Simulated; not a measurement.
**C4H11B: a spread of methods and bases**

Aim: run C4H11B under a spread of inputs, and see what each costs and gives.

Program: an electronic-structure code, Gaussian basis. Level of theory: the settings change from run to run. These are calculated values, not measurements.

## Step 1: The relaxed structure

An earlier PBE0-D4 in a triple-zeta def2 set relaxation fixed the geometry.

SMILES `BC(C)(C)C`, 16 atoms, charge 0, spin multiplicity 1.

Atoms are counted from 1 here; the program's logs count them from 0.

Bond lengths: B1–C2 1.555 Å, B1–H6 1.199 Å, B1–H7 1.199 Å, C2–C3 1.551 Å, C2–C4 1.525 Å, C2–C5 1.525 Å, C3–H8 1.096 Å, C3–H9 1.094 Å, C3–H10 1.094 Å, C4–H11 1.096 Å, C4–H12 1.093 Å, C4–H13 1.093 Å, C5–H14 1.093 Å, C5–H15 1.096 Å, C5–H16 1.093 Å. Angles: C2–B1–H6 120.4°, C2–B1–H7 120.4°, H6–B1–H7 118.9°, B1–C2–C3 97.5°, B1–C2–C4 114.8°, B1–C2–C5 114.8°, C3–C2–C4 109.0°, C3–C2–C5 109.0°, C4–C2–C5 110.7°, C2–C3–H8 108.5°, C2–C3–H9 112.4°, C2–C3–H10 112.4°, H8–C3–H9 107.4°, H8–C3–H10 107.5°, H9–C3–H10 108.5°, C2–C4–H11 110.9°, C2–C4–H12 111.2°, C2–C4–H13 111.4° and more.

Coordinates:

```mol
C4H11B
  3D, bonds by distance, orders not assigned

 16 15  0  0  0  0  0  0  0  0999 V2000
   -0.3551    1.2694   -0.9701 B   0  0
   -0.0952    0.0076   -0.0992 C   0  0
    1.0290    0.6020    0.7879 C   0  0
    0.4550   -1.1931   -0.8611 C   0  0
   -1.2627   -0.4075    0.7892 C   0  0
    0.2927    1.4679   -1.9598 H   0  0
   -1.1248    2.1126   -0.6025 H   0  0
    1.3534   -0.1666    1.4984 H   0  0
    0.6887    1.4634    1.3698 H   0  0
    1.9049    0.9005    0.2049 H   0  0
    0.7832   -1.9779   -0.1700 H   0  0
   -0.3055   -1.6293   -1.5147 H   0  0
    1.3078   -0.9141   -1.4847 H   0  0
   -2.0869   -0.8128    0.1958 H   0  0
   -0.9569   -1.1839    1.4997 H   0  0
   -1.6507    0.4393    1.3607 H   0  0
  1  2  8  0
  2  3  8  0
  2  4  8  0
  2  5  8  0
  1  6  8  0
  1  7  8  0
  3  8  8  0
  3  9  8  0
  3 10  8  0
  4 11  8  0
  4 12  8  0
  4 13  8  0
  5 14  8  0
  5 15  8  0
  5 16  8  0
M  END
```

## Step 2: wPBEh/pcseg-2

Options: high accuracy.

Contents of in.yaml:

```yaml
crystal:
  periodic: [false, false, false]
  atoms:
    - {symbol: B, position_ang: [-0.355110, 1.269393, -0.970088]}
    - {symbol: C, position_ang: [-0.095169, 0.007563, -0.099207]}
    - {symbol: C, position_ang: [1.029019, 0.601992, 0.787906]}
    - {symbol: C, position_ang: [0.454963, -1.193140, -0.861071]}
    - {symbol: C, position_ang: [-1.262746, -0.407502, 0.789188]}
    - {symbol: H, position_ang: [0.292703, 1.467854, -1.959770]}
    - {symbol: H, position_ang: [-1.124802, 2.112588, -0.602511]}
    - {symbol: H, position_ang: [1.353372, -0.166564, 1.498372]}
    - {symbol: H, position_ang: [0.688736, 1.463374, 1.369824]}
    - {symbol: H, position_ang: [1.904942, 0.900497, 0.204932]}
    - {symbol: H, position_ang: [0.783188, -1.977934, -0.169981]}
    - {symbol: H, position_ang: [-0.305456, -1.629289, -1.514667]}
    - {symbol: H, position_ang: [1.307841, -0.914073, -1.484693]}
    - {symbol: H, position_ang: [-2.086930, -0.812828, 0.195827]}
    - {symbol: H, position_ang: [-0.956889, -1.183924, 1.499727]}
    - {symbol: H, position_ang: [-1.650662, 0.439293, 1.360710]}
basis:
  gaussian: {orbitals: pcseg-2}
hamiltonian: {xc: {name: wPBEh}}
accuracy: high
```

On the command line:

```sh
> dft run in.yaml --threads 4 --pin off --events-out ev --progress --plain --max-ram 10444MiB
```

The log of the run:

```text
Functional definition: wPBEh
  name "wPBEh"
  cite "Heyd, Scuseria & Ernzerhof, J. Chem. Phys. 118, 8207 (2003) doi:10.1063/1.1564060"
  cite "Krukau, Vydrov, Izmaylov & Scuseria, J. Chem. Phys. 125, 224106 (2006) doi:10.1063/1.2404663"
  cite "Heyd & Scuseria, J. Chem. Phys. 120, 7274 (2004) doi:10.1063/1.1668634"
  cite "Ernzerhof & Perdew, J. Chem. Phys. 109, 3313 (1998) doi:10.1063/1.476928"
  cite "Perdew, Burke & Ernzerhof, Phys. Rev. Lett. 77, 3865 (1996) doi:10.1103/PhysRevLett.77.3865"
  parent pbe
  parameter a = 0.25
  parameter omega = 0.11/bohr
  exchange = wpbe_x - a*pbe_x_sr(omega) + a*exact_x_sr(omega)
  correlation = pbe_c
5724 factors; integrals over basis functions are off by at most 2.9e-8 eV
130 factors; integrals over basis functions are off by at most 2.2e-9 eV
mean field evaluation 1: about -4984.4872 eV, gradient 7.7e1 eV
mean field evaluation 2: about -4966.0306 eV, gradient 1.1e2 eV
mean field evaluation 4: about -4998.8731 eV, gradient 6.3e0 eV
mean field evaluation 8: about -4999.1399 eV, gradient 2.2e-1 eV
mean field evaluation 16: about -4999.1400 eV, gradient 2.1e-5 eV
mean field -4999.14003015 eV, -183.7150075691 hartree, gradient 9.8e-8 eV, S^2 0.000000; 0 other end points of the search recorded, 0 dependent functions left out
reference -4999.14003549 eV, -183.7150077655 hartree; 20, 20 occupied and 284, 284 virtual orbitals, 5724 factors
Total energy: -4999.14003549 eV, -183.7150077655 hartree
```

Run time: 17 s. Hardware: 4 threads of Intel Xeon Platinum 8488C, shared host; peak memory 3.3 GiB.

## Step 3: wB97M-V/cc-pVTZ-DK

This run has charge +1, multiplicity 2.

in.yaml: that of step 2 with these lines changed.

```diff
@@ -20,4 +20,6 @@
 basis:
-  gaussian: {orbitals: pcseg-2}
-hamiltonian: {xc: {name: wPBEh}}
-accuracy: high
+  gaussian: {orbitals: cc-pVTZ-DK}
+total_charge: 1
+magnetization: {spin_polarized: true, initial_magnetization: 1}
+hamiltonian: {xc: {name: wB97M-V}}
+output: {forces: true}
```

Same command.

The log of the run, cut to the lines that bear on the results:

```text
Functional definition: wB97M-V
  name "wB97M-V"
  cite "Mardirossian & Head-Gordon, J. Chem. Phys. 144, 214110 (2016) doi:10.1063/1.4952647"
  cite "Becke, J. Chem. Phys. 107, 8554 (1997) doi:10.1063/1.475007"
  cite "Vydrov & Van Voorhis, J. Chem. Phys. 133, 244103 (2010) doi:10.1063/1.3521275"
  # Of w^i u^j: cxij and so on, Table III.
[...]
  gx(w, u) = 1 - cx + cx01*u + cx10*w
  gss(w, u) = css00 + css04*u^4 + css10*w + css20*w^2 + css43*w^4*u^3
  gos(w, u) = cos00 + cos10*w + (cos20 + cos21*u)*w^2 + (cos60 + cos61*u)*w^6
[...]
      + integral(e_c_pw_mod_opposite_spin*gos(b97_w_opposite, b97_u_opposite)) + vv10(b, c)
1533 factors; their error is unknown
426 factors; integrals over basis functions are off by at most 1.1e-5 eV
[...]
Atom 6 at    -1.124802     2.112588    -0.602511 Å, force    -0.003567    -0.752195     0.329699 eV/Å
Atom 7 at     1.353372    -0.166564     1.498372 Å, force    -0.457867    -0.392225    -0.285470 eV/Å
Atom 8 at     0.688736     1.463374     1.369824 Å, force     0.054863    -0.142282    -0.047737 eV/Å
Atom 9 at     1.904942     0.900497     0.204932 Å, force    -0.104408    -0.068572     0.098484 eV/Å
Atom 10 at     0.783188    -1.977934    -0.169981 Å, force    -0.184998     0.110879     0.252431 eV/Å
Atom 11 at    -0.305456    -1.629289    -1.514667 Å, force     0.059924    -0.148107     0.128897 eV/Å
Atom 12 at     1.307841    -0.914073    -1.484693 Å, force    -0.053153    -0.080626     0.137046 eV/Å
Atom 13 at    -2.086930    -0.812828     0.195827 Å, force     0.055575    -0.146732     0.131663 eV/Å
Atom 14 at    -0.956889    -1.183924     1.499727 Å, force     0.261793    -0.094762    -0.180363 eV/Å
Atom 15 at    -1.650662     0.439293     1.360710 Å, force     0.085161    -0.143639     0.002183 eV/Å
Dipole moment:     0.044976     0.055568     0.020390 e Å
```

It took 37 s on 4 threads of Intel Xeon Platinum 8488C, shared host; peak memory 1.9 GiB.

Largest force 6.906 eV/Å, ⟨S²⟩ 0.752.

## Step 4: PBEsol/aug-cc-pVDZ

Options: density fitting with def2-universal-jkfit, relativity set to none.

in.yaml: that of step 3 with these lines changed.

```diff
@@ -20,6 +20,4 @@
 basis:
-  gaussian: {orbitals: cc-pVTZ-DK}
-total_charge: 1
-magnetization: {spin_polarized: true, initial_magnetization: 1}
-hamiltonian: {xc: {name: wB97M-V}}
+  gaussian: {orbitals: aug-cc-pVDZ, fitting: {mean_field: def2-universal-jkfit}}
+hamiltonian: {xc: {name: PBEsol}, pseudopotentials: {relativity: none}}
 output: {forces: true}
```

Launched as before.

The log of the run, cut to the lines that bear on the results:

```text
Functional definition: PBEsol
  name "PBEsol"
  cite "Perdew et al., Phys. Rev. Lett. 100, 136406 (2008) doi:10.1103/PhysRevLett.100.136406"
  cite "Perdew, Burke & Ernzerhof, Phys. Rev. Lett. 77, 3865 (1996) doi:10.1103/PhysRevLett.77.3865"
  parent pbesol
[...]
573 factors; integrals over basis functions are off by at most 2.5e-1 eV
[...]
mean field -4972.91161313 eV, -182.7511310220 hartree, gradient 6.1e-5 eV, S^2 0.000000; 0 other end points of the search recorded, 0 dependent functions left out
[...]
reference -4972.91174926 eV, -182.7511360248 hartree; 20, 20 occupied and 194, 194 virtual orbitals, 573 factors
Total energy: -4972.91174926 eV, -182.7511360248 hartree
Atom 0 at    -0.355110     1.269393    -0.970088 Å, force     0.090358    -0.240812     0.208580 eV/Å
Atom 1 at    -0.095169     0.007563    -0.099207 Å, force    -0.087350    -0.102510    -0.042475 eV/Å
[...]
Atom 6 at    -1.124802     2.112588    -0.602511 Å, force    -0.290925     0.308061     0.159719 eV/Å
Atom 7 at     1.353372    -0.166564     1.498372 Å, force     0.142961    -0.412176     0.348592 eV/Å
Atom 8 at     0.688736     1.463374     1.369824 Å, force    -0.162768     0.426679     0.310232 eV/Å
Atom 9 at     1.904942     0.900497     0.204932 Å, force     0.453577     0.142123    -0.280826 eV/Å
Atom 10 at     0.783188    -1.977934    -0.169981 Å, force     0.163570    -0.392891     0.346426 eV/Å
Atom 11 at    -0.305456    -1.629289    -1.514667 Å, force    -0.369239    -0.208864    -0.316803 eV/Å
Atom 12 at     1.307841    -0.914073    -1.484693 Å, force     0.422415     0.138936    -0.312037 eV/Å
Atom 13 at    -2.086930    -0.812828     0.195827 Å, force    -0.398536    -0.194567    -0.289333 eV/Å
Atom 14 at    -0.956889    -1.183924     1.499727 Å, force     0.153631    -0.388945     0.355302 eV/Å
Atom 15 at    -1.650662     0.439293     1.360710 Å, force    -0.194816     0.421404     0.282252 eV/Å
Dipole moment:     0.060222    -0.099207     0.109813 e Å
```

It took 1.6 s on 4 threads of Intel Xeon Platinum 8488C, shared host.

Largest force 0.558 eV/Å, dipole 0.77 D.

## Step 5: PBE-QIDH/cc-pVTZ

Set apart from the defaults: multiplicity 3, a point charge of 1.00 e beside it.

in.yaml: that of step 4 with these lines changed.

```diff
@@ -20,4 +20,5 @@
 basis:
-  gaussian: {orbitals: aug-cc-pVDZ, fitting: {mean_field: def2-universal-jkfit}}
-hamiltonian: {xc: {name: PBEsol}, pseudopotentials: {relativity: none}}
+  gaussian: {orbitals: cc-pVTZ, point_charges: [{charge: 1.00, position_ang: [5.607, 0.828, 0.170]}]}
+magnetization: {spin_polarized: true, initial_magnetization: 2}
+hamiltonian: {xc: {name: PBE-QIDH}}
 output: {forces: true}
```

Launched as before.

The log of the run, cut to the lines that bear on the results:

```text
Functional definition: PBE-QIDH
  name "PBE-QIDH"
  cite "Brémond, Sancho-García, Pérez-Jiménez & Adamo, J. Chem. Phys. 141, 031101 (2014) doi:10.1063/1.4890314"
  cite "Perdew, Burke & Ernzerhof, Phys. Rev. Lett. 77, 3865 (1996) doi:10.1103/PhysRevLett.77.3865"
[...]
1699 factors; integrals over basis functions are off by at most 7.8e-4 eV
[...]
mean field -4984.66146753 eV, -183.1829302067 hartree, gradient 2.6e-6 eV, S^2 2.010704; 2 other end points of the search recorded, 0 dependent functions left out
5 core orbitals not correlated: weight in the atoms' cores, before any rotation towards them, 1.000 or more for the frozen orbitals, at most 0.000 for the correlated occupied ones
reference -4984.66148163 eV, -183.1829307250 hartree; 16, 14 occupied and 283, 285 virtual orbitals, 1699 factors
second order -24.89757928 eV of doubles, -0.00000000 eV of singles
[...]
Atom 6 at    -1.124802     2.112588    -0.602511 Å, force    -0.205943    -0.709497     0.776439 eV/Å
Atom 7 at     1.353372    -0.166564     1.498372 Å, force    -0.113650    -0.348865     0.113111 eV/Å
Atom 8 at     0.688736     1.463374     1.369824 Å, force     0.024857    -0.265675    -0.276041 eV/Å
Atom 9 at     1.904942     0.900497     0.204932 Å, force    -0.349121    -0.047284    -0.047439 eV/Å
Atom 10 at     0.783188    -1.977934    -0.169981 Å, force    -0.195504     0.286182     0.153400 eV/Å
Atom 11 at    -0.305456    -1.629289    -1.514667 Å, force     0.150515     0.104447     0.151314 eV/Å
Atom 12 at     1.307841    -0.914073    -1.484693 Å, force    -0.185783     0.006691     0.112686 eV/Å
Atom 13 at    -2.086930    -0.812828     0.195827 Å, force     0.207980     0.073730     0.082649 eV/Å
Atom 14 at    -0.956889    -1.183924     1.499727 Å, force     0.242207     0.095203    -0.242508 eV/Å
Atom 15 at    -1.650662     0.439293     1.360710 Å, force     0.141466    -0.165848    -0.142562 eV/Å
Dipole moment:    -0.088775    -0.637236     0.496492 e Å
```

Run time: 30 s. Hardware: 4 threads of Intel Xeon Platinum 8488C, shared host; peak memory 1.6 GiB.

Largest force 6.723 eV/Å, dipole 3.90 D, ⟨S²⟩ 2.011.

(Part 1 of 2 ends here.)
